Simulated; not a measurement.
# BaHCl: which structure is lowest, part 2 of 3

Which of 2 starting structures gives the lowest energy for BaHCl? Each is relaxed alike.

DFT PBE, scalar-relativistic, plane waves, PAW.

### Step 5. Probe: one point at the start (candidate B)

File input.yaml:

```yaml
crystal:
  lattice:
    - [3.684837862, 0.0, 0.0]
    - [0.0, 4.4527951697, 0.0]
    - [0.0, 0.0, 8.8252884707]
  atoms:
    - { symbol: Ba, position: [0.0, 0.5, 0.1] }
    - { symbol: Ba, position: [0.5, 0.0, 0.9] }
    - { symbol: H, position: [0.5, 0.5, 0.95] }
    - { symbol: H, position: [0.0, 0.0, 0.05] }
    - { symbol: Cl, position: [0.5, 0.5, 0.33] }
    - { symbol: Cl, position: [0.0, 0.0, 0.67] }
basis:
  ecutwfc: 420
kpoints:
  mp_grid: { grid: [6, 4, 2] }
hamiltonian:
  xc: pbe
scf:
  occupations: { method: gaussian, width: 0.1 }
  lower_state_search: "off"
output:
  forces: true
  stress: true
  eigenvalues: true
```

Command:

```sh
$ dft run input.yaml --threads 1 --pin off --max-ram 2560MiB --backend cpu --events-out ev --progress --plain --runs-dir out
```

Log, cut to the lines that bear on the results:

```text
[...]
SCF converged after 7 iterations
Free energy (F): -14093.663386 eV
[...]
E sigma→0 (E₀):  -14093.663386 eV
Fermi energy:    5.269550 eV
[...]
--- Forces (eV/Å), atoms counted from 1 ---
  atom   1  Ba    -0.00000000    -0.00000000     2.00263391
  atom   2  Ba     0.00000000     0.00000000    -2.00263391
  atom   3  H      0.00000000    -0.00000000    -0.58341317
  atom   4  H     -0.00000000     0.00000000     0.58341317
  atom   5  Cl    -0.00000000     0.00000000     1.09129458
  atom   6  Cl     0.00000000    -0.00000000    -1.09129458
[...]
--- Stress (GPa, compression-positive) ---
       23.921408      -0.000000      -0.000000
       -0.000000      15.297074      -0.000000
       -0.000000      -0.000000      11.665340
  P = ⅓ Tr σ = 16.9613 GPa (169.613 kbar)
--- Band table (eV; the first three rows and the last of 24) ---
[... band rows left out ...]
[...]
```

It took 5.4 s on 1 thread of Arm Neoverse V1, shared host; peak memory 0.38 GiB.

The probe gives pressure 17.0 GPa, largest force 2.00 eV/Å, gap on this mesh 1.58 eV. With stress or forces this large, a rough relaxation on a coarse mesh goes ahead of the careful one.

### Step 6. Coarse relaxation (candidate B)

Edit input.yaml of step 5 so:

```diff
@@ -25 +25,6 @@
   eigenvalues: true
+relax:
+  adjacent_minimum: "off"
+  f_tol: 0.04
+  max_steps: 70
+  cell: { stress_tol: 0.4 }
```

Command:

```sh
$ dft run input.yaml --threads 1 --pin off --max-ram 2560MiB --backend cpu --events-out ev --progress --plain --runs-dir out
```

Log:

```text
Warning: RAYON_NUM_THREADS=1 ignored (pool sized by the plan → 1); use --threads N
Engine: dft, aarch64-unknown-linux-gnu
Pseudopotentials: kind: paw
Pseudopotential: Ba, paw, valence charge 10, recommended cutoff 420 eV (normal), Ba.paw
Pseudopotential: H, paw, valence charge 1, recommended cutoff 420 eV (normal), H.paw
Pseudopotential: Cl, paw, valence charge 7, recommended cutoff 420 eV (normal), Cl.paw
Functional definition: PBE
  parameter kappa = 0.804
  parameter beta = 0.06672455060314922
  exchange = pbe_x(kappa = kappa, mu = beta*pi^2/3)
  correlation = pbe_c(beta = beta)
Crystal: 6 atoms, lattice volume = 144.804 Å³
Basis set: ecut = 420 eV, 2851 PW (Γ), exchange–correlation on 50×60×120 points (8 copies of the dense FFT grid, shifted against one another)
Bands: 24, of which v1, the nominal top of the filled ones, is band 18 counted from 1 (17 counted from 0)
Symmetry: 8 space group operations
Space group: Pmmn (ITA 59), of the structure as read, at distance tolerance 5.3e-5 Å
k-points: 24 of 48
Non-local potential: Ba, projectors of the file, l = 0: 3, l = 1: 2, l = 2: 2, l = 3: 2
Non-local potential: H, projectors of the file, l = 0: 2, l = 1: 1
Non-local potential: Cl, projectors of the file, l = 0: 2, l = 1: 2, l = 2: 2
PAW form: soft (Blöchl's): semilocal exchange-correlation on the pseudo side does not see the compensation charge
PAW one-centre angular grid: Ba, 194 points (default); XC on 64 Gauss nodes
PAW one-centre angular grid: H, 110 points (default); XC on 64 Gauss nodes
PAW one-centre angular grid: Cl, 110 points (default); XC on 64 Gauss nodes
Initial density: superposition of atomic densities (neutral atoms: chi_scale 0, normalization atom), corrected by the library's trained network
Initial wavefunctions: pseudopotential atomic-orbital guess
Functional: x = pbe(κ = 0.804, μ = 0.2195149727645171), c = pbe(β = 0.06672455060314922)
SCF iter   1: F=—  HF=-14093.677936 eV  |F-HF|=—  |Δ(HF+E_count)|=         —  Δρ=5.10e-3  dr2=4.68e-2  ethr=1.77e-3  ⟨swp⟩=9.5  Hψ=3946  notcnv=0
preconditioner: auto → Resta (q_TF=auto, 2.163 Å⁻¹)  ε∞=3.4  [insulator: Δε(μ)=1.678 eV  Ē_g=11.382 eV  σ=0.100 eV  W_gap=1.00  n_scr=22 (ndim 8)  ℏωp=17.5 eV  f_vac=0.146  D(μ)=0.00/eV (n_scr^D=0)  ε∞_Penn≈3.4]
SCF iter   2: F=—  HF=-14093.665415 eV  |F-HF|=—  |Δ(HF+E_count)|=   1.25e-2  Δρ=2.36e-3  dr2=1.06e-2  ethr=1.30e-4  ⟨swp⟩=2.0  Hψ=881  notcnv=0  defer=19
SCF iter   3: F=—  HF=-14093.663297 eV  |F-HF|=—  |Δ(HF+E_count)|=   2.12e-3  Δρ=5.98e-4  dr2=7.11e-4  ethr=2.94e-5  ⟨swp⟩=2.8  Hψ=917  notcnv=0  defer=19
SCF iter   4: F=—  HF=-14093.663333 eV  |F-HF|=—  |Δ(HF+E_count)|=   3.65e-5  Δρ=2.27e-4  dr2=7.11e-5  ethr=1.97e-6  ⟨swp⟩=2.1  Hψ=718  notcnv=0  defer=19
SCF iter   5: F=—  HF=-14093.663381 eV  |F-HF|=—  |Δ(HF+E_count)|=   4.83e-5  Δρ=4.83e-5  dr2=6.02e-6  ethr=1.97e-7  ⟨swp⟩=2.1  Hψ=901  notcnv=0  defer=19
SCF iter   6: F=—  HF=-14093.663385 eV  |F-HF|=—  |Δ(HF+E_count)|=   3.58e-6  Δρ=1.46e-5  dr2=5.01e-7  ethr=1.67e-8  ⟨swp⟩=2.4  Hψ=892  notcnv=0  defer=19
SCF iter   7: F=-14093.663386 eV  HF=-14093.663386 eV  |F-HF|=3.75e-8  |Δ(HF+E_count)|=   8.69e-7  Δρ=3.40e-6  dr2=2.50e-8  ethr=2.78e-10  ⟨swp⟩=11.1  Hψ=3385  notcnv=0
SCF 1 converged in 7 iterations: F = -14093.663386 eV  dr2 = 2.50e-8
relax step   1: F+E_penalty+E_count = -14093.66338597 eV  Δ(F+E_penalty+E_count) = +0.000e0 eV  max|allowed force component| = 2.003e0 eV/Å  Δτ_max = 0.0000 Å  P = +16.961 GPa  Ω = 144.804 Å³  (7 SCF iters, dr2 threshold 1.00e-7 eV, accepted)
Crystal: 6 atoms, lattice volume = 160.293 Å³
Basis set: ecut = 420 eV, 3133 PW (Γ), exchange–correlation on 50×60×120 points (8 copies of the dense FFT grid, shifted against one another)
Initial density: handed on by an earlier stage of this run
Initial wavefunctions: those handed on with the density
SCF iter   1: F=—  HF=-14096.288476 eV  |F-HF|=—  |Δ(HF+E_count)|=         —  Δρ=1.74e-2  dr2=1.92e0  ethr=3.10e-3  ⟨swp⟩=8.4  Hψ=3612  notcnv=0
preconditioner: auto → Resta (q_TF=auto, 2.127 Å⁻¹)  ε∞=3.0  [insulator: Δε(μ)=2.017 eV  Ē_g=11.774 eV  σ=0.100 eV  W_gap=1.00  n_scr=26 (ndim 8)  ℏωp=16.6 eV  f_vac=0.176  D(μ)=0.00/eV (n_scr^D=0)  ε∞_Penn≈3.0]
SCF iter   2: F=—  HF=-14095.776662 eV  |F-HF|=—  |Δ(HF+E_count)|=   5.12e-1  Δρ=6.15e-3  dr2=2.31e-1  ethr=3.10e-3  ⟨swp⟩=3.6  Hψ=1189  notcnv=0  defer=43
SCF iter   3: F=—  HF=-14095.700668 eV  |F-HF|=—  |Δ(HF+E_count)|=   7.60e-2  Δρ=2.01e-3  dr2=1.27e-2  ethr=6.40e-4  ⟨swp⟩=3.6  Hψ=1234  notcnv=0  defer=43
SCF iter   4: F=—  HF=-14095.697391 eV  |F-HF|=—  |Δ(HF+E_count)|=   3.28e-3  Δρ=5.97e-4  dr2=7.27e-4  ethr=3.53e-5  ⟨swp⟩=2.2  Hψ=939  notcnv=0  defer=43
SCF iter   5: F=—  HF=-14095.697624 eV  |F-HF|=—  |Δ(HF+E_count)|=   2.33e-4  Δρ=1.24e-4  dr2=3.61e-5  ethr=2.02e-6  ⟨swp⟩=2.5  Hψ=927  notcnv=0  defer=43
SCF iter   6: F=—  HF=-14095.697678 eV  |F-HF|=—  |Δ(HF+E_count)|=   5.38e-5  Δρ=2.57e-5  dr2=2.34e-6  ethr=1.00e-7  ⟨swp⟩=2.0  Hψ=874  notcnv=0  defer=43
SCF iter   7: F=-14095.697681 eV  HF=-14095.697681 eV  |F-HF|=8.60e-8  |Δ(HF+E_count)|=   3.62e-6  Δρ=7.09e-6  dr2=1.44e-7  ethr=1.67e-9  ⟨swp⟩=13.5  Hψ=3977  notcnv=0
SCF 2 converged in 7 iterations: F = -14095.697681 eV  dr2 = 1.44e-7
relax step   2: F+E_penalty+E_count = -14095.69768139 eV  Δ(F+E_penalty+E_count) = -2.034e0 eV  max|allowed force component| = 1.489e0 eV/Å  Δτ_max = 0.1398 Å  P = +10.209 GPa  Ω = 160.293 Å³  energy of the carried Pulay correction = -3.124e-3 eV  (7 SCF iters, dr2 threshold 6.00e-7 eV, accepted)
Crystal: 6 atoms, lattice volume = 176.717 Å³
Basis set: ecut = 420 eV, 3453 PW (Γ), exchange–correlation on 50×60×120 points (8 copies of the dense FFT grid, shifted against one another)
SCF iter   1: F=—  HF=-14097.543689 eV  |F-HF|=—  |Δ(HF+E_count)|=         —  Δρ=1.59e-2  dr2=1.51e0  ethr=3.10e-3  ⟨swp⟩=8.0  Hψ=3674  notcnv=0
preconditioner: auto → Resta (q_TF=auto, 2.093 Å⁻¹)  ε∞=2.8  [insulator: Δε(μ)=2.711 eV  Ē_g=11.752 eV  σ=0.100 eV  W_gap=1.00  n_scr=30 (ndim 8)  ℏωp=15.8 eV  f_vac=0.178  D(μ)=0.00/eV (n_scr^D=0)  ε∞_Penn≈2.8]
SCF iter   2: F=—  HF=-14097.138989 eV  |F-HF|=—  |Δ(HF+E_count)|=   4.05e-1  Δρ=5.82e-3  dr2=1.85e-1  ethr=3.10e-3  ⟨swp⟩=4.2  Hψ=1240  notcnv=0  defer=43
SCF iter   3: F=—  HF=-14097.083726 eV  |F-HF|=—  |Δ(HF+E_count)|=   5.53e-2  Δρ=1.92e-3  dr2=1.05e-2  ethr=5.13e-4  ⟨swp⟩=3.4  Hψ=1410  notcnv=0  defer=42
SCF iter   4: F=—  HF=-14097.081746 eV  |F-HF|=—  |Δ(HF+E_count)|=   1.98e-3  Δρ=5.15e-4  dr2=6.59e-4  ethr=2.91e-5  ⟨swp⟩=2.5  Hψ=900  notcnv=0  defer=42
SCF iter   5: F=—  HF=-14097.081880 eV  |F-HF|=—  |Δ(HF+E_count)|=   1.34e-4  Δρ=1.35e-4  dr2=3.79e-5  ethr=1.83e-6  ⟨swp⟩=2.7  Hψ=949  notcnv=0  defer=42
SCF iter   6: F=—  HF=-14097.081936 eV  |F-HF|=—  |Δ(HF+E_count)|=   5.56e-5  Δρ=2.54e-5  dr2=2.87e-6  ethr=1.05e-7  ⟨swp⟩=2.4  Hψ=934  notcnv=0  defer=42
SCF iter   7: F=-14097.081939 eV  HF=-14097.081939 eV  |F-HF|=1.60e-7  |Δ(HF+E_count)|=   2.97e-6  Δρ=6.31e-6  dr2=1.23e-7  ethr=1.67e-9  ⟨swp⟩=15.0  Hψ=4491  notcnv=0
SCF 3 converged in 7 iterations: F = -14097.081939 eV  dr2 = 1.23e-7
relax step   3: F+E_penalty+E_count = -14097.08193902 eV  Δ(F+E_penalty+E_count) = -1.384e0 eV  max|allowed force component| = 6.789e-1 eV/Å  Δτ_max = 0.1854 Å  P = +5.439 GPa  Ω = 176.717 Å³  energy of the carried Pulay correction = -6.109e-3 eV  (7 SCF iters, dr2 threshold 6.00e-7 eV, accepted)
[... from here on, the SCF cycles and remarks between the steps are left out ...]
relax step   4: F+E_penalty+E_count = -14097.68603650 eV  Δ(F+E_penalty+E_count) = -6.041e-1 eV  max|allowed force component| = 2.360e-1 eV/Å  Δτ_max = 0.1423 Å  P = +2.384 GPa  Ω = 190.820 Å³  energy of the carried Pulay correction = -8.443e-3 eV  (7 SCF iters, dr2 threshold 6.00e-7 eV, accepted)
relax step   5: F+E_penalty+E_count = -14097.87373709 eV  Δ(F+E_penalty+E_count) = -1.877e-1 eV  max|allowed force component| = 4.981e-2 eV/Å  Δτ_max = 0.0550 Å  P = +0.803 GPa  Ω = 201.161 Å³  energy of the carried Pulay correction = -1.004e-2 eV  (7 SCF iters, dr2 threshold 6.00e-7 eV, accepted)
relax step   6: F+E_penalty+E_count = -14097.93963706 eV  Δ(F+E_penalty+E_count) = -6.590e-2 eV  max|allowed force component| = 5.793e-2 eV/Å  Δτ_max = 0.0306 Å  P = -0.067 GPa  Ω = 207.972 Å³  energy of the carried Pulay correction = -1.104e-2 eV  (6 SCF iters, dr2 threshold 6.00e-7 eV, accepted)
relax step   7: F+E_penalty+E_count = -14097.97634030 eV  Δ(F+E_penalty+E_count) = -3.670e-2 eV  max|allowed force component| = 9.093e-2 eV/Å  Δτ_max = 0.0788 Å  P = -0.037 GPa  Ω = 202.277 Å³  energy of the carried Pulay correction = -1.020e-2 eV  (6 SCF iters, dr2 threshold 5.36e-7 eV, accepted)
relax step   8: F+E_penalty+E_count = -14098.02509397 eV  Δ(F+E_penalty+E_count) = -4.875e-2 eV  max|allowed force component| = 7.858e-2 eV/Å  Δτ_max = 0.1447 Å  P = -0.131 GPa  Ω = 193.468 Å³  energy of the carried Pulay correction = -8.860e-3 eV  (7 SCF iters, dr2 threshold 5.17e-7 eV, accepted)
relax step   9: F+E_penalty+E_count = -14098.10593908 eV  Δ(F+E_penalty+E_count) = -8.085e-2 eV  max|allowed force component| = 1.444e-1 eV/Å  Δτ_max = 0.1505 Å  P = -0.046 GPa  Ω = 184.328 Å³  energy of the carried Pulay correction = -7.393e-3 eV  (7 SCF iters, dr2 threshold 6.00e-7 eV, accepted)
relax step  10: F+E_penalty+E_count = -14098.23720363 eV  Δ(F+E_penalty+E_count) = -1.313e-1 eV  max|allowed force component| = 2.477e-1 eV/Å  Δτ_max = 0.1612 Å  P = +0.104 GPa  Ω = 175.466 Å³  energy of the carried Pulay correction = -5.892e-3 eV  (7 SCF iters, dr2 threshold 6.00e-7 eV, accepted)
relax step  11: F+E_penalty+E_count = -14098.40783804 eV  Δ(F+E_penalty+E_count) = -1.706e-1 eV  max|allowed force component| = 3.565e-1 eV/Å  Δτ_max = 0.1667 Å  P = +0.469 GPa  Ω = 166.872 Å³  energy of the carried Pulay correction = -4.357e-3 eV  (6 SCF iters, dr2 threshold 6.00e-7 eV, accepted)
relax step  12: F+E_penalty+E_count = -14098.52901564 eV  Δ(F+E_penalty+E_count) = -1.212e-1 eV  max|allowed force component| = 2.731e-1 eV/Å  Δτ_max = 0.1802 Å  P = +1.078 GPa  Ω = 159.309 Å³  energy of the carried Pulay correction = -2.935e-3 eV  (6 SCF iters, dr2 threshold 6.00e-7 eV, accepted)
relax step  13: F+E_penalty+E_count = -14098.61760550 eV  Δ(F+E_penalty+E_count) = -8.859e-2 eV  max|allowed force component| = 1.235e-1 eV/Å  Δτ_max = 0.1934 Å  P = -0.133 GPa  Ω = 164.219 Å³  energy of the carried Pulay correction = -3.866e-3 eV  (6 SCF iters, dr2 threshold 6.00e-7 eV, accepted)
relax step  14: F+E_penalty+E_count = -14098.64633364 eV  Δ(F+E_penalty+E_count) = -2.873e-2 eV  max|allowed force component| = 1.087e-1 eV/Å  Δτ_max = 0.0680 Å  P = -0.693 GPa  Ω = 166.290 Å³  energy of the carried Pulay correction = -4.250e-3 eV  (6 SCF iters, dr2 threshold 6.00e-7 eV, accepted)
relax step  15: F+E_penalty+E_count = -14098.69776795 eV  Δ(F+E_penalty+E_count) = -5.143e-2 eV  max|allowed force component| = 3.776e-2 eV/Å  Δτ_max = 0.1963 Å  P = +0.231 GPa  Ω = 161.828 Å³  energy of the carried Pulay correction = -3.416e-3 eV  (6 SCF iters, dr2 threshold 6.00e-7 eV, accepted)
relax step  16: F+E_penalty+E_count = -14098.70574105 eV  Δ(F+E_penalty+E_count) = -7.973e-3 eV  max|allowed force component| = 9.087e-2 eV/Å  Δτ_max = 0.1264 Å  P = +0.239 GPa  Ω = 160.938 Å³  energy of the carried Pulay correction = -3.247e-3 eV  (5 SCF iters, dr2 threshold 6.00e-7 eV, accepted)
relax step  17: F+E_penalty+E_count = -14098.71072252 eV  Δ(F+E_penalty+E_count) = -4.981e-3 eV  max|allowed force component| = 1.628e-2 eV/Å  Δτ_max = 0.0316 Å  P = +0.023 GPa  Ω = 162.847 Å³  energy of the carried Pulay correction = -3.609e-3 eV  (5 SCF iters, dr2 threshold 5.16e-7 eV, accepted)
relax step  18: F+E_penalty+E_count = -14098.77052101 eV  Δ(F+E_penalty+E_count) = -5.980e-2 eV  max|allowed force component| = 1.648e-2 eV/Å  Δτ_max = 0.0000 Å  P = +0.360 GPa  Ω = 162.847 Å³  stress off target by 8.00e-1 GPa  SCF on the basis re-selected at this cell (its energy is not comparable with the rows above)  (5 SCF iters)
relax step  19: F+E_penalty+E_count = -14098.77971655 eV  Δ(F+E_penalty+E_count) = -9.196e-3 eV  max|allowed force component| = 1.016e-2 eV/Å  Δτ_max = 0.0564 Å  P = +0.011 GPa  Ω = 164.649 Å³  energy of the carried Pulay correction = -2.588e-4 eV  (5 SCF iters, dr2 threshold 6.00e-7 eV, accepted)
relax step  20: F+E_penalty+E_count = -14098.78126084 eV  Δ(F+E_penalty+E_count) = -1.544e-3 eV  max|allowed force component| = 1.510e-2 eV/Å  Δτ_max = 0.0532 Å  P = -0.017 GPa  Ω = 164.623 Å³  energy of the carried Pulay correction = -2.506e-4 eV  (6 SCF iters, accepted)
Basis set: ecut = 420 eV, 3227 PW (Γ), exchange–correlation on 72×72×96 points (8 copies of the dense FFT grid, shifted against one another)
iter 1 solved again at ethr=2.01e-6 eV; its pass at ethr=3.10e-3 eV (dr2=7.25e-4 eV) is discarded
SCF iter   1: F=—  HF=-14098.781262 eV  |F-HF|=—  |Δ(HF+E_count)|=         —  Δρ=7.16e-5  dr2=3.81e-7  ethr=2.01e-6  ⟨swp⟩=2.6  Hψ=4899  notcnv=0
eigensolver tolerance schedule: the retry pair's looser diagonalisation over-reported the residual by 1903.42 of it (diagonalisation noise at an unbounded share of the residual, at the tolerance the schedule requests for it); recorded, not acted on — ethr = c·dr2/N_el stays at c = 1.0e-1
preconditioner: auto → Resta (q_TF=auto, 2.118 Å⁻¹)  ε∞=2.9  [insulator: Δε(μ)=3.093 eV  Ē_g=11.898 eV  σ=0.100 eV  W_gap=1.00  n_scr=28 (ndim 8)  ℏωp=16.4 eV  f_vac=0.079  D(μ)=0.00/eV (n_scr^D=0)  ε∞_Penn≈2.9]
SCF iter   2: F=—  HF=-14098.781533 eV  |F-HF|=—  |Δ(HF+E_count)|=   2.71e-4  Δρ=3.64e-5  dr2=9.90e-8  ethr=1.06e-9  ⟨swp⟩=2.9  Hψ=1203  notcnv=0
SCF iter   3: F=—  HF=-14098.781628 eV  |F-HF|=—  |Δ(HF+E_count)|=   9.46e-5  Δρ=4.71e-6  dr2=1.05e-8  ethr=2.75e-10  ⟨swp⟩=2.0  Hψ=942  notcnv=0
SCF iter   4: F=-14098.781629 eV  HF=-14098.781629 eV  |F-HF|=1.30e-9  |Δ(HF+E_count)|=   1.11e-6  Δρ=7.24e-7  dr2=9.63e-10  ethr=1.07e-11  ⟨swp⟩=6.8  Hψ=2544  notcnv=0
SCF 21 converged in 4 iterations: F = -14098.781629 eV  dr2 = 9.63e-10
relax step  21: F+E_penalty+E_count = -14098.78162867 eV  Δ(F+E_penalty+E_count) = -3.678e-4 eV  max|allowed force component| = 1.514e-2 eV/Å  Δτ_max = 0.0000 Å  P = -0.017 GPa  Ω = 164.623 Å³  stress off target by 3.34e-2 GPa  SCF on the basis re-selected at this cell (its energy is not comparable with the rows above)  (4 SCF iters)
basis re-selected at this cell: Δ(F+E_penalty+E_count) = -3.678e-4 eV, ΔP = +0.000 GPa vs the last step (what re-selecting the basis moved, of the pressure what is left beyond the Pulay correction that the steps carried, after the strain that the cell walked since its last selection, with what the two solves' SCF thresholds leave and, on support functions, any second-order correction that the steps lacked; it is no measure of the basis error at this ecutwfc). The dense FFT grid was sized anew with the basis: this SCF ran on 36×36×48 points, the steps before it on 32×36×48, so part of this shift can come from that change (see relax.cell in the input reference). This SCF's stress stands 3.34e-2 GPa from its target on what of the cell is left free (relax.cell.stress_tol is 4.00e-1 GPa) and its largest allowed force component is 1.51e-2 eV/Å (relax.f_tol is 4.00e-2 eV/Å): within both
SCF converged after 4 iterations
Free energy (F): -14098.781629 eV
Harris-Foulkes:  -14098.781629 eV  (|F-HF|=1.30e-9)
Internal energy: -14098.781629 eV  (E = F + TS)
E sigma→0 (E₀):  -14098.781629 eV
Fermi energy:    5.329891 eV
--- Per-component energies (eV) ---
  E_band       = -192.002489
  E_kinetic    = 685.754948
  E_local      = -1323.566365  (includes V_loc(G=0)·N_el)
  E_nonlocal   = 172.959393
  E_hartree    = 439.679378
  E_xc         = -569.872883
  E_vxc        = -540.251610  (∫ρ·V_xc dr)
  E_paw        = -11770.950521  (= ΣΔE_a)
  E_vpaw       = -66.255015  (= ΣTr[D̂ρ^β])
  E_aug_tail   = -0.002034  (compensation charges beyond the density's cutoff)
  E_ewald      = -1732.783544
  E_smearing   = -0.000000  (= −TS)
  E_closure    = -0.000000  (closes the sum)
  Σ components = -14098.781629   (vs F -14098.781629, Δ=0.00e0)
--- Forces (eV/Å), atoms counted from 1 ---
  atom   1  Ba    -0.00000000    -0.00000000     0.01513652
  atom   2  Ba     0.00000000     0.00000000    -0.01513652
  atom   3  H     -0.00000000    -0.00000000     0.00003144
  atom   4  H      0.00000000     0.00000000    -0.00003144
  atom   5  Cl     0.00000000     0.00000000    -0.00358634
  atom   6  Cl    -0.00000000    -0.00000000     0.00358634
  max |Σ_I F_I| component: 2.60e-18 eV/Å
--- Stress (GPa, compression-positive) ---
       -0.005377       0.000000      -0.000000
        0.000000      -0.033413       0.000000
       -0.000000       0.000000      -0.011747
  P = ⅓ Tr σ = -0.0168 GPa (-0.168 kbar)
--- Band table (eV; the first three rows and the last of 24) ---
  k-point 0: bands = ["-22.4789", "-22.4473", "-10.6189", "-9.8826", "-7.7076", "-7.7008", "-7.6161", "-7.5719", "-7.5669", "-7.4461", "0.8150", "0.8301", "1.0476", "1.3544", "2.4086", "2.4114", "2.4181", "3.2765", "7.3119", "8.6496", "8.6634", "8.8381", "8.9010", "9.8317"]
  k-point 1: bands = ["-22.4700", "-22.4563", "-10.6170", "-9.8820", "-7.7847", "-7.6619", "-7.6558", "-7.6189", "-7.6131", "-7.2597", "0.6559", "0.8261", "0.8401", "1.1566", "2.3833", "2.3853", "3.1401", "3.7833", "6.8765", "8.5410", "8.5550", "8.5942", "8.8643", "9.3700"]
  k-point 2: bands = ["-22.4715", "-22.4492", "-10.5443", "-10.0420", "-7.7539", "-7.7120", "-7.6765", "-7.5817", "-7.5617", "-7.3180", "0.9432", "1.0053", "1.2165", "1.3703", "1.9509", "2.0971", "2.8364", "3.2973", "7.4193", "8.3377", "8.4620", "8.8395", "9.1216", "9.5680"]
  k-point 23: bands = ["-22.4519", "-22.4519", "-10.3623", "-10.3623", "-7.8371", "-7.8371", "-7.7254", "-7.7254", "-7.3053", "-7.3053", "0.6283", "0.6283", "1.5776", "1.5776", "2.5600", "2.5600", "3.2681", "3.2681", "6.8967", "6.8967", "9.9390", "9.9390", "9.9438", "9.9438"]
--- Relaxed structure (19 steps of the walk, 19 accepted, 2 SCFs on fresh bases) ---
  F+E_penalty+E_count = -14098.78162867 eV   max|allowed force component| = 1.514e-2 eV/Å   (the final SCF, on the basis selected at the relaxed cell)
  cell:  # Å, volume = 164.6228 Å³
    - [4.910916573166205, 1.0876993580454957e-32, -2.098543161203339e-17]
    - [1.2817229343075762e-32, 4.933878440178292, -1.4738741789555718e-32]
    - [-5.026068841949539e-17, -2.9211684578061084e-32, 6.794212158392766]
  atoms:
    - { symbol: Ba, position: [-1.5268987190386396e-17, 0.49999999999999994, 0.21484695094475922] }
    - { symbol: Ba, position: [0.5, 6.848258144374895e-34, 0.785153049055241] }
    - { symbol: H, position: [0.5, 0.49999999999999994, 1.0008491437007891] }
    - { symbol: H, position: [6.760431316830604e-18, -6.336891500041642e-34, -0.0008491437007886145] }
    - { symbol: Cl, position: [0.5, 0.49999999999999994, 0.5018016728579155] }
    - { symbol: Cl, position: [2.284115965269492e-17, -2.0231646840339125e-33, 0.4981983271420846] }
```

Run time: 2.3 min. Hardware: 1 thread of Arm Neoverse V1, shared host; peak memory 0.43 GiB.

Relaxation path:

```csv
step,E - E(step 1) (eV/cell),largest force component (eV/Å),pressure (GPa),volume (Å³)
1,0.0000,2.0026,16.96,144.80
2,-2.0343,1.4890,10.21,160.29
3,-3.4186,0.6788,5.44,176.72
4,-4.0227,0.2360,2.38,190.82
5,-4.2104,0.0498,0.80,201.16
6,-4.2763,0.0579,-0.07,207.97
7,-4.3130,0.0909,-0.04,202.28
8,-4.3617,0.0786,-0.13,193.47
9,-4.4426,0.1444,-0.05,184.33
10,-4.5738,0.2477,0.10,175.47
11,-4.7445,0.3565,0.47,166.87
12,-4.8656,0.2731,1.08,159.31
13,-4.9542,0.1235,-0.13,164.22
14,-4.9829,0.1087,-0.69,166.29
15,-5.0344,0.0378,0.23,161.83
16,-5.0424,0.0909,0.24,160.94
17,-5.0473,0.0163,0.02,162.85
18,-5.1071,0.0165,0.36,162.85
19,-5.1163,0.0102,0.01,164.65
20,-5.1179,0.0151,-0.02,164.62
21,-5.1182,0.0151,-0.02,164.62
```

Step 1 is the start. Steps 18, 21 each repeat the geometry before them on a plane-wave basis chosen anew, so the energy can jump there without any move.

|  | before | after | change |
| --- | --- | --- | --- |
| a (Å) | 3.685 | 4.911 | +33.3 % |
| b (Å) | 4.453 | 4.934 | +10.8 % |
| c (Å) | 8.825 | 6.794 | -23.0 % |
| volume (Å³/atom) | 24.13 | 27.44 | +13.7 % |
| shortest distance (Å) | 2.269 | 2.854 | +25.8 % |
| space group (0.01 Å) | Pmmn | Pmmn | same |

Forces and stress were held to the start's 8 operations: a distortion of lower symmetry was not tested.

(Part 2 of 3 ends here.)
